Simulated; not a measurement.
**CH4ClF2NTi: a spread of methods and bases**

How do the results and run time of CH4ClF2NTi respond when the settings are drawn wide?

Method: the settings change from run to run; program: unnamed code, Gaussian basis.

### 1 The relaxed structure

The geometry comes from an earlier relaxation with PBE0-D4 in a triple-zeta def2 set; it is a stationary point, not always the lowest conformer.

SMILES `C[NH][Ti]([F])([F])[Cl]`, 10 atoms, charge 0, spin multiplicity 1.

Atoms are counted from 1 here; the program's logs count them from 0.

Bond lengths: C1–N2 1.446 Å, C1–H7 1.092 Å, C1–H8 1.094 Å, C1–H9 1.095 Å, N2–Ti3 1.838 Å, N2–H10 1.014 Å, Ti3–F4 1.751 Å, Ti3–F5 1.757 Å, Ti3–Cl6 2.211 Å. Angles: N2–C1–H7 110.0°, N2–C1–H8 111.2°, N2–C1–H9 111.4°, H7–C1–H8 107.6°, H7–C1–H9 107.7°, H8–C1–H9 108.7°, C1–N2–Ti3 126.7°, C1–N2–H10 113.7°, Ti3–N2–H10 119.4°, N2–Ti3–F4 106.6°, N2–Ti3–F5 107.0°, N2–Ti3–Cl6 108.0°, F4–Ti3–F5 115.5°, F4–Ti3–Cl6 110.8°, F5–Ti3–Cl6 108.5°.

### 2 BHLYP/STO-3G

Options: finite nuclei, high accuracy, the search for lower states set to off.

Input file in.yaml:

```yaml
crystal:
  periodic: [false, false, false]
  atoms:
    - {symbol: C, position_ang: [-1.019023, -0.874461, 0.592294]}
    - {symbol: N, position_ang: [-0.100826, -0.474881, -0.451277]}
    - {symbol: Ti, position_ang: [1.119793, 0.897683, -0.374991]}
    - {symbol: F, position_ang: [2.226209, 0.658642, -1.711308]}
    - {symbol: F, position_ang: [1.843918, 0.852769, 1.224692]}
    - {symbol: Cl, position_ang: [0.020603, 2.803204, -0.596211]}
    - {symbol: H, position_ang: [-0.806573, -0.320373, 1.508796]}
    - {symbol: H, position_ang: [-0.921867, -1.940708, 0.819237]}
    - {symbol: H, position_ang: [-2.056761, -0.668231, 0.310699]}
    - {symbol: H, position_ang: [-0.222473, -0.984844, -1.318832]}
basis:
  gaussian: {orbitals: STO-3G, nuclear_model: gaussian}
hamiltonian: {xc: {name: BHLYP}}
accuracy: high
scf: {lower_state_search: off}
```

Command:

```
dft run in.yaml --threads 2 --pin off --events-out ev --progress --plain --max-ram 32768MiB --backend cpu
```

The log of the run:

```text
Functional definition: BHLYP
  name "BHLYP"
  cite "Becke, J. Chem. Phys. 98, 1372 (1993) doi:10.1063/1.464304"
  cite "Becke, Phys. Rev. A 38, 3098 (1988) doi:10.1103/PhysRevA.38.3098"
  cite "Lee, Yang & Parr, Phys. Rev. B 37, 785 (1988) doi:10.1103/PhysRevB.37.785"
  parameter a = 0.5
  exchange = (1 - a)*b88_x + a*exact_x
  correlation = lyp_c
these checks for a lower state are left out or cut short: stability, starts, cluster_reference, orbital_swaps, neighbouring_geometries, increment
1179 factors; integrals over basis functions are off by at most 4.0e-9 eV
mean field evaluation 1: about -43182.1812 eV, gradient 3.6e1 eV
mean field evaluation 2: about -43176.7044 eV, gradient 6.5e1 eV
mean field evaluation 4: about -43186.6433 eV, gradient 1.3e0 eV
mean field evaluation 8: about -43186.6983 eV, gradient 6.4e-3 eV
mean field evaluation 16: about -43186.6983 eV, gradient 2.2e-6 eV
mean field -43186.69825730 eV, -1587.0818879603 hartree, gradient 6.2e-8 eV, S^2 0.000000; 0 other end points of the search recorded, 0 dependent functions left out
reference -43186.69828255 eV, -1587.0818888884 hartree; 37, 37 occupied and 14, 14 virtual orbitals, 1179 factors
Total energy: -43186.69828255 eV, -1587.0818888884 hartree
Checks for a lower state left out: stability, starts, cluster_reference, orbital_swaps, neighbouring_geometries, increment
```

Run time: 1.9 s. Hardware: 2 threads of AMD EPYC 7R13, shared host.

### 3 wB97X-V/pcseg-2

Options: finite nuclei.

in.yaml: that of step 2 with these lines changed.

```diff
@@ -14,5 +14,3 @@
 basis:
-  gaussian: {orbitals: STO-3G, nuclear_model: gaussian}
-hamiltonian: {xc: {name: BHLYP}}
-accuracy: high
-scf: {lower_state_search: off}
+  gaussian: {orbitals: pcseg-2, nuclear_model: gaussian}
+hamiltonian: {xc: {name: wB97X-V}}
```

Launched as before.

The log of the run, cut to the lines that bear on the results:

```text
Functional definition: wB97X-V
  name "wB97X-V"
  cite "Mardirossian & Head-Gordon, Phys. Chem. Chem. Phys. 16, 9904 (2014) doi:10.1039/C3CP54374A"
  cite "Becke, J. Chem. Phys. 107, 8554 (1997) doi:10.1063/1.475007"
  cite "Vydrov & Van Voorhis, J. Chem. Phys. 133, 244103 (2010) doi:10.1063/1.3521275"
[...]
      + integral(e_c_pw_opposite_spin*poly(b97_u_opposite, cos0, cos1)) + vv10(b, c)
1586 factors; their error is unknown
303 factors; integrals over basis functions are off by at most 3.9e-5 eV
[...]
mean field -43667.03710719 eV, -1604.7340151083 hartree, gradient 6.4e-5 eV, S^2 0.000000; 0 other end points of the search recorded, 0 dependent functions left out
reference -43667.03710495 eV, -1604.7340150260 hartree; 37, 37 occupied and 229, 229 virtual orbitals, 1586 factors
Total energy: -43667.03710495 eV, -1604.7340150260 hartree
```

It took 16 s on 2 threads of AMD EPYC 7R13, shared host; peak memory 0.85 GiB.

### 4 HSE06/STO-3G

This run has atoms shaken by 0.03 Å, the search for lower states set to off.

Input file in.yaml:

```yaml
crystal:
  periodic: [false, false, false]
  atoms:
    - {symbol: C, position_ang: [-0.995847, -0.870863, 0.630176]}
    - {symbol: N, position_ang: [-0.130240, -0.442514, -0.425331]}
    - {symbol: Ti, position_ang: [1.123136, 0.880976, -0.405749]}
    - {symbol: F, position_ang: [2.282612, 0.705863, -1.748030]}
    - {symbol: F, position_ang: [1.840697, 0.867578, 1.171800]}
    - {symbol: Cl, position_ang: [-0.018105, 2.795310, -0.643629]}
    - {symbol: H, position_ang: [-0.794079, -0.297227, 1.499185]}
    - {symbol: H, position_ang: [-0.893925, -1.935869, 0.806229]}
    - {symbol: H, position_ang: [-2.043970, -0.637406, 0.362314]}
    - {symbol: H, position_ang: [-0.198328, -0.952146, -1.354409]}
basis:
  gaussian: {orbitals: STO-3G}
hamiltonian: {xc: {name: HSE06}}
scf: {lower_state_search: off}
```

The command is unchanged.

The log of the run, cut to the lines that bear on the results:

```text
Functional definition: HSE06
  name "HSE06"
  cite "Heyd, Scuseria & Ernzerhof, J. Chem. Phys. 118, 8207 (2003) doi:10.1063/1.1564060"
  cite "Krukau, Vydrov, Izmaylov & Scuseria, J. Chem. Phys. 125, 224106 (2006) doi:10.1063/1.2404663"
  cite "Heyd & Scuseria, J. Chem. Phys. 120, 7274 (2004) doi:10.1063/1.1668634"
  cite "Ernzerhof & Perdew, J. Chem. Phys. 109, 3313 (1998) doi:10.1063/1.476928"
  cite "Perdew, Burke & Ernzerhof, Phys. Rev. Lett. 77, 3865 (1996) doi:10.1103/PhysRevLett.77.3865"
  parent pbe
[...]
  # The whole range is PBE's own exchange, as in plane waves. The composition of these papers is wPBEh.
[...]
685 factors; integrals over basis functions are off by at most 1.0e-4 eV
93 factors; integrals over basis functions are off by at most 1.9e-7 eV
[...]
mean field -43172.29943153 eV, -1586.5527408731 hartree, gradient 8.2e-6 eV, S^2 0.000000; 0 other end points of the search recorded, 0 dependent functions left out
reference -43172.29945701 eV, -1586.5527418094 hartree; 37, 37 occupied and 14, 14 virtual orbitals, 685 factors
Total energy: -43172.29945701 eV, -1586.5527418094 hartree
Checks for a lower state left out: stability, starts, cluster_reference, orbital_swaps, neighbouring_geometries, increment
```

It took 0.8 s on 2 threads of AMD EPYC 7R13, shared host.

### 5 PBE-QIDH/pcseg-2

Input file in.yaml:

```yaml
crystal:
  periodic: [false, false, false]
  atoms:
    - {symbol: C, position_ang: [-1.019023, -0.874461, 0.592294]}
    - {symbol: N, position_ang: [-0.100826, -0.474881, -0.451277]}
    - {symbol: Ti, position_ang: [1.119793, 0.897683, -0.374991]}
    - {symbol: F, position_ang: [2.226209, 0.658642, -1.711308]}
    - {symbol: F, position_ang: [1.843918, 0.852769, 1.224692]}
    - {symbol: Cl, position_ang: [0.020603, 2.803204, -0.596211]}
    - {symbol: H, position_ang: [-0.806573, -0.320373, 1.508796]}
    - {symbol: H, position_ang: [-0.921867, -1.940708, 0.819237]}
    - {symbol: H, position_ang: [-2.056761, -0.668231, 0.310699]}
    - {symbol: H, position_ang: [-0.222473, -0.984844, -1.318832]}
basis:
  gaussian: {orbitals: pcseg-2}
hamiltonian: {xc: {name: PBE-QIDH}}
output: {forces: true}
```

Same command.

The log of the run, cut to the lines that bear on the results:

```text
Functional definition: PBE-QIDH
  name "PBE-QIDH"
  cite "Brémond, Sancho-García, Pérez-Jiménez & Adamo, J. Chem. Phys. 141, 031101 (2014) doi:10.1063/1.4890314"
  cite "Perdew, Burke & Ernzerhof, Phys. Rev. Lett. 77, 3865 (1996) doi:10.1103/PhysRevLett.77.3865"
[...]
1729 factors; integrals over basis functions are off by at most 9.7e-4 eV
[...]
mean field -43634.62209739 eV, -1603.5427854700 hartree, gradient 3.7e-6 eV, S^2 0.000000; 0 other end points of the search recorded, 0 dependent functions left out
14 core orbitals not correlated: weight in the atoms' cores, before any rotation towards them, 1.000 or more for the frozen orbitals, at most 0.000 for the correlated occupied ones
reference -43634.62211132 eV, -1603.5427859819 hartree; 23, 23 occupied and 229, 229 virtual orbitals, 1729 factors
second order -46.29968073 eV of doubles, -0.00000000 eV of singles
[...]
Atom 0 at    -1.019023    -0.874461     0.592294 Å, force    -0.143699    -0.064306     0.179703 eV/Å
Atom 1 at    -0.100826    -0.474881    -0.451277 Å, force    -0.003918    -0.057340    -0.127069 eV/Å
Atom 2 at     1.119793     0.897683    -0.374991 Å, force    -0.014960     0.037897    -0.011267 eV/Å
Atom 3 at     2.226209     0.658642    -1.711308 Å, force    -0.095109     0.006384     0.091402 eV/Å
Atom 4 at     1.843918     0.852769     1.224692 Å, force    -0.062123    -0.007480    -0.094795 eV/Å
Atom 5 at     0.020603     2.803204    -0.596211 Å, force     0.073960    -0.122257     0.014978 eV/Å
Atom 6 at    -0.806573    -0.320373     1.508796 Å, force    -0.024562    -0.100060    -0.200907 eV/Å
Atom 7 at    -0.921867    -1.940708     0.819237 Å, force    -0.006678     0.235439    -0.068178 eV/Å
Atom 8 at    -2.056761    -0.668231     0.310699 Å, force     0.239589    -0.038293     0.041202 eV/Å
Atom 9 at    -0.222473    -0.984844    -1.318832 Å, force     0.037498     0.110018     0.174932 eV/Å
Dipole moment:    -0.441107    -0.663084    -0.003844 e Å
```

Wall time 34 s (2 threads of AMD EPYC 7R13, shared host); peak memory 0.99 GiB.

Largest force 0.246 eV/Å, dipole 3.83 D.

### 6 RPBE/cc-pVTZ

Set apart from the defaults: coordinates scaled by 1.25, a grid of angular degree 23, D3(BJ) with three-body dispersion.

Input file in.yaml:

```yaml
crystal:
  periodic: [false, false, false]
  atoms:
    - {symbol: C, position_ang: [-1.273778, -1.093076, 0.740368]}
    - {symbol: N, position_ang: [-0.126032, -0.593601, -0.564096]}
    - {symbol: Ti, position_ang: [1.399741, 1.122104, -0.468738]}
    - {symbol: F, position_ang: [2.782761, 0.823303, -2.139135]}
    - {symbol: F, position_ang: [2.304898, 1.065961, 1.530865]}
    - {symbol: Cl, position_ang: [0.025754, 3.504005, -0.745264]}
    - {symbol: H, position_ang: [-1.008216, -0.400466, 1.885995]}
    - {symbol: H, position_ang: [-1.152334, -2.425885, 1.024046]}
    - {symbol: H, position_ang: [-2.570952, -0.835289, 0.388374]}
    - {symbol: H, position_ang: [-0.278091, -1.231055, -1.648540]}
basis:
  gaussian: {orbitals: cc-pVTZ, final_grid: {core_spheres: 8, valence_spheres: 7, degree: 23}}
hamiltonian: {xc: {name: RPBE}, dispersion: d3bjatm}
output: {forces: true}
```

Command:

```
dft run in.yaml --threads 2 --pin off --events-out ev --progress --plain --max-ram 32768MiB --backend cuda --devices 0, --max-vram 18GiB
```

The log of the run, cut to the lines that bear on the results:

```text
Functional definition: RPBE
  name "RPBE"
  cite "Hammer, Hansen & Nørskov, Phys. Rev. B 59, 7413 (1999) doi:10.1103/PhysRevB.59.7413"
  cite "Perdew, Burke & Ernzerhof, Phys. Rev. Lett. 77, 3865 (1996) doi:10.1103/PhysRevLett.77.3865"
[...]
1651 factors; their error is unknown
[...]
mean field -43663.44465475 eV, -1604.6019949163 hartree, gradient 1.8e-5 eV, S^2 0.000000; 4 other end points of the search recorded, 0 dependent functions left out
[...]
reference -43663.44473178 eV, -1604.6019977473 hartree; 37, 37 occupied and 241, 241 virtual orbitals, 1651 factors
Total energy: -43664.52090727 eV, -1604.6415464670 hartree
Atom 0 at    -1.273778    -1.093076     0.740368 Å, force    -0.567819    -0.208557     0.702680 eV/Å
Atom 1 at    -0.126032    -0.593601    -0.564096 Å, force    -0.346836    -0.299022    -0.607746 eV/Å
Atom 2 at     1.399741     1.122104    -0.468738 Å, force     0.345704    -1.089443     0.147893 eV/Å
Atom 3 at     2.782761     0.823303    -2.139135 Å, force    -2.737577     0.573678     3.206040 eV/Å
Atom 4 at     2.304898     1.065961     1.530865 Å, force    -1.793066     0.128051    -3.768751 eV/Å
Atom 5 at     0.025754     3.504005    -0.745264 Å, force     1.485605    -2.623205     0.311680 eV/Å
Atom 6 at    -1.008216    -0.400466     1.885995 Å, force    -0.548053    -1.977107    -3.721220 eV/Å
Atom 7 at    -1.152334    -2.425885     1.024046 Å, force    -0.183902     4.032145    -1.089499 eV/Å
Atom 8 at    -2.570952    -0.835289     0.388374 Å, force     4.031169    -0.708004     0.809868 eV/Å
Atom 9 at    -0.278091    -1.231055    -1.648540 Å, force     0.314774     2.171463     4.009055 eV/Å
Dipole moment:    -0.750057    -0.901536     0.070396 e Å
```

Wall time 7 s (1 × H100 (card shared with other runs) with 2 threads of AMD EPYC 7R13, shared host); peak host memory 0.83 GiB.

Largest force 4.570 eV/Å, dipole 5.64 D.

(Part 1 of 2 ends here.)
